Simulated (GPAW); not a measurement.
Crystal: TaO3.

```
Ta O
1.0
     3.96034    0.00000    0.00000
     0.00000    3.96034    0.00000
     0.00000    0.00000    3.96034
Ta O
1 3
Cartesian
  1.9802 1.9802 1.9802
  1.9802 0.0000 1.9802
  1.9802 1.9802 0.0000
  0.0000 1.9802 1.9802
```

The cell comes from a database or a generator and needn't be the stable form of this composition.

| Quantity | Value |
| --- | --- |
| Program | GPAW 26.7.0 |
| Task | relaxation of cell and atoms |
| Functional | PBEsol |
| Dispersion | D4 |
| Potentials or basis | PAW data sets generated in the run's folder for this functional |
| Cutoff | 800 eV |
| Basis | pw |
| k mesh | 7 × 7 × 7 |
| Occupations | fermi-dirac, width 0.05 eV |
| Spin | no spin polarisation |

At the start: pressure -5.9 GPa; volume 15.53 Å³/atom.

Problem. Where does the relaxation end?

Solution. Over 3 steps the energy falls by 8.6 meV/atom and the volume is 15.04 Å³/atom (-3.2 %); space group Pm-3m (No. 221, to 0.05 Å).

Step by step:
```csv
step,energy change (eV),largest force (eV/Å),pressure (GPa),volume (Å³)
1,0.0000,0.0000,-5.85,62.12
2,-0.0123,0.0000,-4.78,61.74
3,-0.0346,0.0000,0.20,60.15
```

Final structure:
```yaml
crystal:
  lattice:
    - [3.91805, 0.00000, 0.00000]
    - [0.00000, 3.91805, 0.00000]
    - [0.00000, 0.00000, 3.91805]
  atoms:
    - { symbol: Ta, position: [0.50000, 0.50000, 0.50000] }
    - { symbol: O, position: [0.50000, 0.00000, 0.50000] }
    - { symbol: O, position: [0.50000, 0.50000, 0.00000] }
    - { symbol: O, position: [0.00000, 0.50000, 0.50000] }
```

Caveat: the real-space grid changes only in steps as the cell moves; an odd number of electrons without spin polarisation forces a metal; a magnetic or distorted state may lie lower; pairwise dispersion overbinds metals, which lowers pressure and volume.

Timing: the PBEsol+D4 cell relaxation behind this (4 atoms in its input) took 85 s (wall time) on one thread of Arm Neoverse V2. The host was shared with other jobs, which can slow a run.
